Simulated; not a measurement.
# TiCo₃: energy over volume and magnetic moment

How does the energy of TiCo₃ (Pm-3m, No. 221; 4 atoms in the cell) change over two coordinates at once? A grid of runs gives the map.

Computed with an electronic-structure code (DFT PBEsol, scalar-relativistic, plane waves, PAW, unless a step's input says otherwise).

55 further runs of the same task are left out: 55 set aside as unsound or not needed.

## 1. The structure to begin with

The structure is cubic, space group Pm-3m (No. 221). Conventional cell: a = 3.614 Å, b = 3.614 Å, c = 3.614 Å, α = 90.00°, β = 90.00°, γ = 90.00°. Ti (site symmetry m-3m) is surrounded by 12 Co at 2.56 Å. Around Co (site symmetry 4/mmm) lie 4 Ti at 2.56 Å and 8 Co at 2.56 Å.

Structure file:

```xyz
4
Lattice="3.6140 0.0000 0.0000 0.0000 3.6140 0.0000 0.0000 0.0000 3.6140" Properties=species:S:1:pos:R:3 pbc="T T T"
Ti    0.0000    0.0000    0.0000
Co    0.0000    1.8070    1.8070
Co    1.8070    0.0000    1.8070
Co    1.8070    1.8070    0.0000
```

The structure comes from the Crystallography Open Database.

## 2. Quick check of gap, pressure and forces

Contents of input.yaml:

```yaml
crystal:
  lattice:
    - [3.614, 0.0, 0.0]
    - [0.0, 3.614, 0.0]
    - [0.0, 0.0, 3.614]
  atoms:
    - { symbol: Ti, position: [0.0, 0.0, 0.0] }
    - { symbol: Co, position: [0.0, 0.5, 0.5], spin: 3.0 }
    - { symbol: Co, position: [0.5, 0.0, 0.5], spin: 3.0 }
    - { symbol: Co, position: [0.5, 0.5, 0.0], spin: 3.0 }
basis:
  ecutwfc: 520.0
kpoints:
  mp_grid: { grid: [6, 6, 6] }
hamiltonian:
  xc: pbesol
scf:
  occupations: { method: gaussian, width: 0.1 }
  lower_state_search: "off"
output:
  forces: true
  stress: true
  eigenvalues: true
  populations: true
magnetization:
  spin_polarized: true
```

Launch:

```sh
$ dft run input.yaml --threads 4 --pin off --max-ram 8192MiB --backend cpu --events-out ev --progress --plain --runs-dir out
```

The program printed, shortened:

```text
Warning: RAYON_NUM_THREADS=4 ignored (pool sized by the plan → 4); use --threads N
[...]
Pseudopotentials: kind: paw
Pseudopotential: Ti, paw, valence charge 12, recommended cutoff 420 eV (normal), Ti.paw
Pseudopotential: Co, paw, valence charge 17, recommended cutoff 420 eV (normal), Co.paw
Functional definition: PBEsol
[...]
Crystal: 4 atoms, lattice volume = 47.202 Å³
Basis set: ecut = 520 eV, 1309 PW (Γ), exchange–correlation on 54×54×54 points (8 copies of the dense FFT grid, shifted against one another)
Bands: 44, of which v1, the nominal top of the filled ones, is band 32 counted from 1 (31 counted from 0)
Symmetry: 48 space group operations
Space group: Pm-3m (ITA 221), of the structure as read, at distance tolerance 3.6e-5 Å
[...]
Fermi energy:    17.518004 eV
[...]
--- Forces (eV/Å), atoms counted from 1 ---
  atom   1  Ti    -0.00000000     0.00000000     0.00000000
  atom   2  Co     0.00000000     0.00000000     0.00000000
  atom   3  Co     0.00000000    -0.00000000     0.00000000
  atom   4  Co     0.00000000    -0.00000000    -0.00000000
[...]
--- Stress (GPa, compression-positive) ---
      -10.213025       0.000000       0.000000
        0.000000     -10.213025       0.000000
       -0.000000       0.000000     -10.213025
  P = ⅓ Tr σ = -10.2130 GPa (-102.130 kbar)
--- Band table (eV; the first three rows and the last of 40) ---
[...]
--- Löwdin populations: 4 sites ---
  site symbol       q [e]    m [muB]
     0     Ti     11.8783    -0.5018
     1     Co     16.7853     1.1145
     2     Co     16.7853     1.1145
     3     Co     16.7853     1.1145
  spilling = 0.012156 (of n_electrons = 63.000000)
```

Run time: 2.5 s. Hardware: 4 threads of Arm Neoverse V2, shared host; peak memory 0.43 GiB.

Per atom:

```csv
atom,moment in the atom's sphere (μB),Löwdin electrons
Ti1,-0.38,11.88
Co2,1.11,16.79
Co3,1.11,16.79
Co4,1.11,16.79
```

The Löwdin counts miss 0.77 of the 63 electrons, which the atomic orbitals do not span, so they are no charges.

Read-out: pressure -10.2 GPa, largest force 0.00 eV/Å, gap on this mesh none (metal). With stress or forces this large, a rough relaxation on a coarse mesh goes ahead of the careful one.

## 3. A loose first relaxation

Contents of input.yaml:

```yaml
crystal:
  lattice:
    - [3.614, 0.0, 0.0]
    - [0.0, 3.614, 0.0]
    - [0.0, 0.0, 3.614]
  atoms:
    - { symbol: Ti, position: [0.0, 0.0, 0.0], spin: -0.41 }
    - { symbol: Co, position: [0.0, 0.5, 0.5], spin: 1.22 }
    - { symbol: Co, position: [0.5, 0.0, 0.5], spin: 1.22 }
    - { symbol: Co, position: [0.5, 0.5, 0.0], spin: 1.22 }
basis:
  ecutwfc: 520.0
kpoints:
  mp_grid: { grid: [6, 6, 6] }
hamiltonian:
  xc: pbesol
scf:
  occupations: { method: gaussian, width: 0.1 }
output:
  forces: true
  stress: true
  eigenvalues: true
  populations: true
magnetization:
  spin_polarized: true
relax:
  adjacent_minimum: "off"
  f_tol: 0.05
  max_steps: 80
  cell: { stress_tol: 0.5 }
```

Launch:

```sh
$ dft run input.yaml --threads 4 --pin off --max-ram 8192MiB --backend cpu --events-out ev --progress --plain --runs-dir out
```

The program printed:

```text
Warning: RAYON_NUM_THREADS=4 ignored (pool sized by the plan → 4); use --threads N
Engine: dft, aarch64-unknown-linux-gnu
Pseudopotentials: kind: paw
Pseudopotential: Ti, paw, valence charge 12, recommended cutoff 420 eV (normal), Ti.paw
Pseudopotential: Co, paw, valence charge 17, recommended cutoff 420 eV (normal), Co.paw
Functional definition: PBEsol
  exchange = pbesol_x
  correlation = pbesol_c
Crystal: 4 atoms, lattice volume = 47.202 Å³
Basis set: ecut = 520 eV, 1309 PW (Γ), exchange–correlation on 54×54×54 points (8 copies of the dense FFT grid, shifted against one another)
Bands: 41, of which v1, the nominal top of the filled ones, is band 32 counted from 1 (31 counted from 0)
Symmetry: 48 space group operations
Space group: Pm-3m (ITA 221), of the structure as read, at distance tolerance 3.6e-5 Å
Magnetic group: BNS 221.92 (UNI 1594), of the structure as read, at distance tolerance 3.6e-5 Å
k-points: 20 of 216
Non-local potential: Ti, projectors of the file, l = 0: 3, l = 1: 2, l = 2: 3, l = 3: 1
Non-local potential: Co, projectors of the file, l = 0: 3, l = 1: 2, l = 2: 3, l = 3: 1
PAW form: soft (Blöchl's): semilocal exchange-correlation on the pseudo side does not see the compensation charge
PAW frozen core: Ti, regenerated for the run's functional, and the local potential with it (the file was generated under x = pbe(κ = 0.804, μ = 0.2195149727645171), c = pbe(β = 0.06672455060314922))
PAW frozen core: Co, regenerated for the run's functional, and the local potential with it (the file was generated under x = pbe(κ = 0.804, μ = 0.2195149727645171), c = pbe(β = 0.06672455060314922))
PAW one-centre angular grid: Ti, 590 points (default); XC on 64 Gauss nodes
PAW one-centre angular grid: Co, 590 points (default); XC on 64 Gauss nodes
Initial density: superposition of atomic densities (chi_scale 0.1, normalization cell)
Starting moments: Σ|m| = 4.07 μB on 4 of 4 sites
Initial wavefunctions: pseudopotential atomic-orbital guess
Functional: x = pbesol(κ = 0.804, μ = 0.12345679012345678), c = pbesol(β = 0.046)
SCF iter   1: F=—  HF=-17753.692138 eV  |F-HF|=—  |Δ(HF+E_count)|=         —  Δρ=7.50e-2 (↑6.09e-2 ↓7.50e-2)  dr2=5.04e0  dr2_m=5.40e-2  M=2.874 μB ∫|m|=3.792 μB  β_m=0.30  ethr=3.10e-3  ⟨swp⟩=4.9  Hψ=5038  notcnv=0
Mixer restart at iter 1: flushing history
preconditioner: auto → Kerker (q_TF=auto, 2.863 Å⁻¹)  [metal: Δε(μ)=0.024 eV  Ē_g=10.606 eV  σ=0.100 eV  W_gap=0.13  n_scr=18 (ndim 8)  ℏωp=32.9 eV  f_vac=0.000  D(μ)=5.03/eV (n_scr^D=80)]
spin=Collinear: Kerker preconditioning applied to the charge; magnetization (m = ρ↑ − ρ↓) channel mixes plain (no charge-response kernel on spin).
SCF iter   2: F=—  HF=-17751.694236 eV  |F-HF|=—  |Δ(HF+E_count)|=    2.00e0  Δρ=2.95e-2 (↑1.70e-2 ↓2.95e-2)  dr2=8.26e-1  dr2_m=5.58e-2  M=2.889 μB ∫|m|=3.861 μB  β_m=0.35  ethr=3.10e-3  ⟨swp⟩=2.0  Hψ=2780  notcnv=0  defer=62
SCF iter   3: F=—  HF=-17752.569218 eV  |F-HF|=—  |Δ(HF+E_count)|=   8.75e-1  Δρ=1.63e-2 (↑1.50e-2 ↓1.63e-2)  dr2=4.25e-1  dr2_m=2.32e-2  M=2.782 μB ∫|m|=3.878 μB  β_m=0.62  ethr=1.31e-3  ⟨swp⟩=2.2  Hψ=1987  notcnv=0  defer=63
SCF iter   4: F=—  HF=-17753.688974 eV  |F-HF|=—  |Δ(HF+E_count)|=    1.12e0  Δρ=1.83e-2 (↑1.83e-2 ↓1.37e-2)  dr2=3.94e-1  dr2_m=6.19e-3  M=2.728 μB ∫|m|=3.897 μB  β_m=0.79  ethr=6.75e-4  ⟨swp⟩=2.4  Hψ=2560  notcnv=0  defer=62
SCF iter   5: F=—  HF=-17753.960122 eV  |F-HF|=—  |Δ(HF+E_count)|=   2.71e-1  Δρ=3.45e-3 (↑2.22e-3 ↓3.45e-3)  dr2=5.96e-3  dr2_m=3.20e-4  M=2.702 μB ∫|m|=3.895 μB  β_m=0.89  ethr=6.26e-4  ⟨swp⟩=2.4  Hψ=2687  notcnv=0  defer=62
SCF iter   6: F=—  HF=-17753.968865 eV  |F-HF|=—  |Δ(HF+E_count)|=         —  Δρ=2.72e-3 (↑8.75e-4 ↓2.72e-3)  dr2=1.63e-3  dr2_m=1.10e-3  M=2.713 μB ∫|m|=3.942 μB  β_m=0.89  ethr=9.46e-6  ⟨swp⟩=2.0  Hψ=2927  notcnv=0  defer=62
Mixer restart at iter 6: flushing history
SCF iter   7: F=—  HF=-17753.969510 eV  |F-HF|=—  |Δ(HF+E_count)|=   6.45e-4  Δρ=1.36e-3 (↑1.36e-3 ↓5.07e-4)  dr2=5.89e-4  dr2_m=2.51e-4  M=2.718 μB ∫|m|=3.959 μB  β_m=0.95  ethr=2.59e-6  ⟨swp⟩=2.2  Hψ=2408  notcnv=0  defer=62
SCF iter   8: F=—  HF=-17753.969721 eV  |F-HF|=—  |Δ(HF+E_count)|=   2.11e-4  Δρ=1.27e-3 (↑1.27e-3 ↓1.18e-3)  dr2=1.53e-3  dr2_m=1.81e-6  M=2.715 μB ∫|m|=3.958 μB  β_m=0.73  ethr=9.35e-7  ⟨swp⟩=2.0  Hψ=3028  notcnv=0  defer=62
SCF iter   9: F=—  HF=-17753.969243 eV  |F-HF|=—  |Δ(HF+E_count)|=   4.78e-4  Δρ=2.14e-4 (↑1.39e-4 ↓2.14e-4)  dr2=3.33e-5  dr2_m=1.29e-6  M=2.717 μB ∫|m|=3.962 μB  β_m=0.87  ethr=9.35e-7  ⟨swp⟩=2.0  Hψ=2900  notcnv=0  defer=62
SCF iter  10: F=—  HF=-17753.969278 eV  |F-HF|=—  |Δ(HF+E_count)|=   3.58e-5  Δρ=1.67e-4 (↑1.67e-4 ↓1.28e-4)  dr2=2.93e-5  dr2_m=2.78e-7  M=2.717 μB ∫|m|=3.961 μB  β_m=0.93  ethr=5.29e-8  ⟨swp⟩=2.0  Hψ=2322  notcnv=0  defer=62
SCF iter  11: F=—  HF=-17753.969278 eV  |F-HF|=—  |Δ(HF+E_count)|=   2.76e-7  Δρ=4.63e-5 (↑4.63e-5 ↓4.04e-5)  dr2=3.55e-6  dr2_m=3.26e-8  M=2.717 μB ∫|m|=3.961 μB  β_m=0.90  ethr=4.65e-8  ⟨swp⟩=2.1  Hψ=1998  notcnv=0  defer=62
SCF iter  12: F=—  HF=-17753.969278 eV  |F-HF|=—  |Δ(HF+E_count)|=   3.59e-7  Δρ=1.47e-5 (↑1.47e-5 ↓1.46e-5)  dr2=2.32e-7  dr2_m=3.11e-9  M=2.717 μB ∫|m|=3.961 μB  β_m=0.95  ethr=5.63e-9  ⟨swp⟩=2.0  Hψ=2164  notcnv=0  defer=62
SCF iter  13: F=—  HF=-17753.969278 eV  |F-HF|=—  |Δ(HF+E_count)|=   1.25e-8  Δρ=4.05e-6 (↑3.05e-6 ↓4.05e-6)  dr2=2.46e-8  dr2_m=1.73e-10  M=2.717 μB ∫|m|=3.962 μB  β_m=0.94  ethr=3.69e-10  ⟨swp⟩=2.0  Hψ=2167  notcnv=0  defer=62
SCF iter  14: F=-17753.969278 eV  HF=-17753.969278 eV  |F-HF|=7.57e-9  |Δ(HF+E_count)|=   1.73e-9  Δρ=2.69e-6 (↑2.51e-6 ↓2.69e-6)  dr2=1.01e-8  dr2_m=1.79e-11  M=2.717 μB ∫|m|=3.962 μB  ethr=3.91e-11  ⟨swp⟩=7.5  Hψ=5192  notcnv=0
SCF 1 converged in 14 iterations: F = -17753.969278 eV  dr2 = 1.01e-8
relax step   1: F+E_penalty+E_count = -17753.96927772 eV  Δ(F+E_penalty+E_count) = +0.000e0 eV  max|allowed force component| = 8.888e-29 eV/Å  Δτ_max = 0.0000 Å  P = -10.213 GPa  Ω = 47.202 Å³  (14 SCF iters, dr2 threshold 1.00e-7 eV, accepted)
[... 19 lines left out ...]
relax step   2: F+E_penalty+E_count = -17754.04240434 eV  Δ(F+E_penalty+E_count) = -7.313e-2 eV  max|allowed force component| = 4.299e-29 eV/Å  Δτ_max = 0.0000 Å  P = -3.478 GPa  Ω = 45.523 Å³  energy of the carried Pulay correction = +4.008e-4 eV  (10 SCF iters, dr2 threshold 4.00e-7 eV, accepted)
[... 15 lines left out ...]
relax step   3: F+E_penalty+E_count = -17754.05091294 eV  Δ(F+E_penalty+E_count) = -8.509e-3 eV  max|allowed force component| = 1.735e-28 eV/Å  Δτ_max = 0.0000 Å  P = +0.299 GPa  Ω = 44.701 Å³  energy of the carried Pulay correction = +6.021e-4 eV  (10 SCF iters, dr2 threshold 4.00e-7 eV, accepted)
[... 13 lines left out ...]
relax step   4: F+E_penalty+E_count = -17754.05036676 eV  Δ(F+E_penalty+E_count) = +5.462e-4 eV  max|allowed force component| = 6.232e-29 eV/Å  Δτ_max = 0.0000 Å  P = +0.291 GPa  Ω = 44.701 Å³  stress off target by 2.91e-1 GPa  SCF on the basis re-selected at this cell (its energy is not comparable with the rows above)  (9 SCF iters)
basis re-selected at this cell: Δ(F+E_penalty+E_count) = +5.462e-4 eV, ΔP = -0.008 GPa vs the last step (what re-selecting the basis moved, of the pressure what is left beyond the Pulay correction that the steps carried, after the strain that the cell walked since its last selection, with what the two solves' SCF thresholds leave and, on support functions, any second-order correction that the steps lacked; it is no measure of the basis error at this ecutwfc). This SCF's stress stands 2.91e-1 GPa from its target on what of the cell is left free (relax.cell.stress_tol is 5.00e-1 GPa) and its largest allowed force component is 6.23e-29 eV/Å (relax.f_tol is 5.00e-2 eV/Å): within both
SCF converged after 9 iterations
Magnetization: 2.5518 μB (32.7759 up, 30.2241 down)
Absolute magnetization: 3.5420 μB (∫|ρ↑−ρ↓|, with the PAW one-centre terms)
Spin contamination: 0.1095 ħ² per cell (⟨S²⟩ above its minimum at these occupations)
Per-site moments (μB) at R_I (Å): [(-0.302237083100685, 1.0351809038646052), (1.011342295822012, 1.0351809038646052), (1.0113422958220117, 1.0351809038646052), (1.0113422958220113, 1.0351809038646052)]
Free energy (F): -17754.050367 eV
Harris-Foulkes:  -17754.050367 eV  (|F-HF|=6.51e-10)
Internal energy: -17754.026841 eV  (E = F + TS)
E sigma→0 (E₀):  -17754.038604 eV
Entropy (-TS):   -0.023526 eV (-5.881 meV/atom)
Fermi energy:    18.643989 eV
--- Per-component energies (eV) ---
  E_band       = -811.404711
  E_kinetic    = 1647.104820
  E_local      = -9372.741715  (includes V_loc(G=0)·N_el)
  E_nonlocal   = 1372.619446
  E_hartree    = 3958.503566
  E_xc         = -574.413670
  E_vxc        = -740.996385  (∫ρ·V_xc dr)
  E_paw        = -5470.883328  (= ΣΔE_a)
  E_vpaw       = -1634.400715  (= ΣTr[D̂ρ^β])
  E_aug_tail   = 0.000138  (compensation charges beyond the density's cutoff)
  E_ewald      = -9314.920740
  E_core_change = 0.704642  (= ΣΔE_core)
  E_smearing   = -0.023526  (= −TS)
  E_closure    = -0.000000  (closes the sum)
  Σ components = -17754.050367   (vs F -17754.050367, Δ=0.00e0)
--- Forces (eV/Å), atoms counted from 1 ---
  atom   1  Ti    -0.00000000    -0.00000000    -0.00000000
  atom   2  Co    -0.00000000    -0.00000000     0.00000000
  atom   3  Co    -0.00000000     0.00000000    -0.00000000
  atom   4  Co     0.00000000     0.00000000     0.00000000
  max |Σ_I F_I| component: 8.73e-29 eV/Å
--- Stress (GPa, compression-positive) ---
        0.291097       0.000000      -0.000000
        0.000000       0.291097      -0.000000
       -0.000000      -0.000000       0.291097
  P = ⅓ Tr σ = 0.2911 GPa (2.911 kbar)
--- Band table (eV; the first three rows and the last of 40) ---
  k-point 0 ↑: bands = ["-76.4489", "-76.3991", "-76.3991", "-39.9791", "-39.9791", "-39.9791", "-39.7629", "-39.7629", "-39.7629", "-39.7399", "-39.7399", "-39.7399", "-37.3568", "-13.7421", "-13.7421", "-13.7421", "10.3451", "13.8735", "13.8735", "14.1267", "14.6865", "14.6865", "14.6865", "16.9171", "16.9171", "16.9171", "17.8503", "17.8503", "18.4212", "18.7311", "18.7311", "18.7311", "20.9933", "20.9933", "21.8351", "21.8351", "21.8351", "22.1847", "22.1847", "22.1847", "30.0542"]
[... 3 lines left out ...]
--- Relaxed structure (3 steps of the walk, 3 accepted, 1 SCFs on fresh bases) ---
  F+E_penalty+E_count = -17754.05036676 eV   max|allowed force component| = 6.232e-29 eV/Å   (the final SCF, on the basis selected at the relaxed cell)
  cell:  # Å, volume = 44.7015 Å³
    - [3.549010603042337, -7.222237291452134e-35, 7.061743129419864e-34]
    - [-3.2901303216615273e-34, 3.549010603042337, 0.0]
    - [4.49383653690355e-34, 0.0, 3.549010603042337]
  atoms:
    - { symbol: Ti, position: [-9.992027243229325e-36, -1.3183924834695931e-36, -8.326689369395637e-37] }
    - { symbol: Co, position: [1.2212477741801464e-35, 0.5000000000000001, 0.5000000000000001] }
    - { symbol: Co, position: [0.5000000000000001, 9.020580150449964e-37, 0.5000000000000001] }
    - { symbol: Co, position: [0.5000000000000001, 0.5000000000000001, 1.3877815615639242e-36] }
--- Löwdin populations: 4 sites ---
  site symbol       q [e]    m [muB]
     0     Ti     11.9026    -0.3984
     1     Co     16.7840     1.0170
     2     Co     16.7840     1.0170
     3     Co     16.7840     1.0170
  spilling = 0.011833 (of n_electrons = 63.000000)
```

Wall time 8.6 s (4 threads of Arm Neoverse V2, shared host); peak memory 0.44 GiB.

The steps of the relaxation:

| step | energy from step 1 (eV/cell) | largest force component (eV/Å) | pressure (GPa) | volume (Å³) |
| --- | --- | --- | --- | --- |
| 1 | 0.0000 | 0.0000 | -10.21 | 47.20 |
| 2 | -0.0731 | 0.0000 | -3.48 | 45.52 |
| 3 | -0.0816 | 0.0000 | 0.30 | 44.70 |
| 4 | -0.0811 | 0.0000 | 0.29 | 44.70 |

Step 1 is the start. Step 4 repeats the geometry before it on a plane-wave basis chosen anew for that cell, so its energy need not be comparable with the rows above.

|  | before | after | change |
| --- | --- | --- | --- |
| a (Å) | 3.614 | 3.549 | -1.8 % |
| b (Å) | 3.614 | 3.549 | -1.8 % |
| c (Å) | 3.614 | 3.549 | -1.8 % |
| volume (Å³/atom) | 11.80 | 11.18 | -5.3 % |
| shortest distance (Å) | 2.555 | 2.510 | -1.8 % |
| space group (0.01 Å) | Pm-3m | Pm-3m | same |

Forces and stress were held to the start's 48 operations: a distortion of lower symmetry was not tested.

Site by site:

```csv
atom,moment in the atom's sphere (μB),Löwdin electrons
Ti1,-0.30,11.90
Co2,1.01,16.78
Co3,1.01,16.78
Co4,1.01,16.78
```

The Löwdin counts miss 0.75 of the 63 electrons, which the atomic orbitals do not span, so they are no charges.

[end of part 1 of 3]
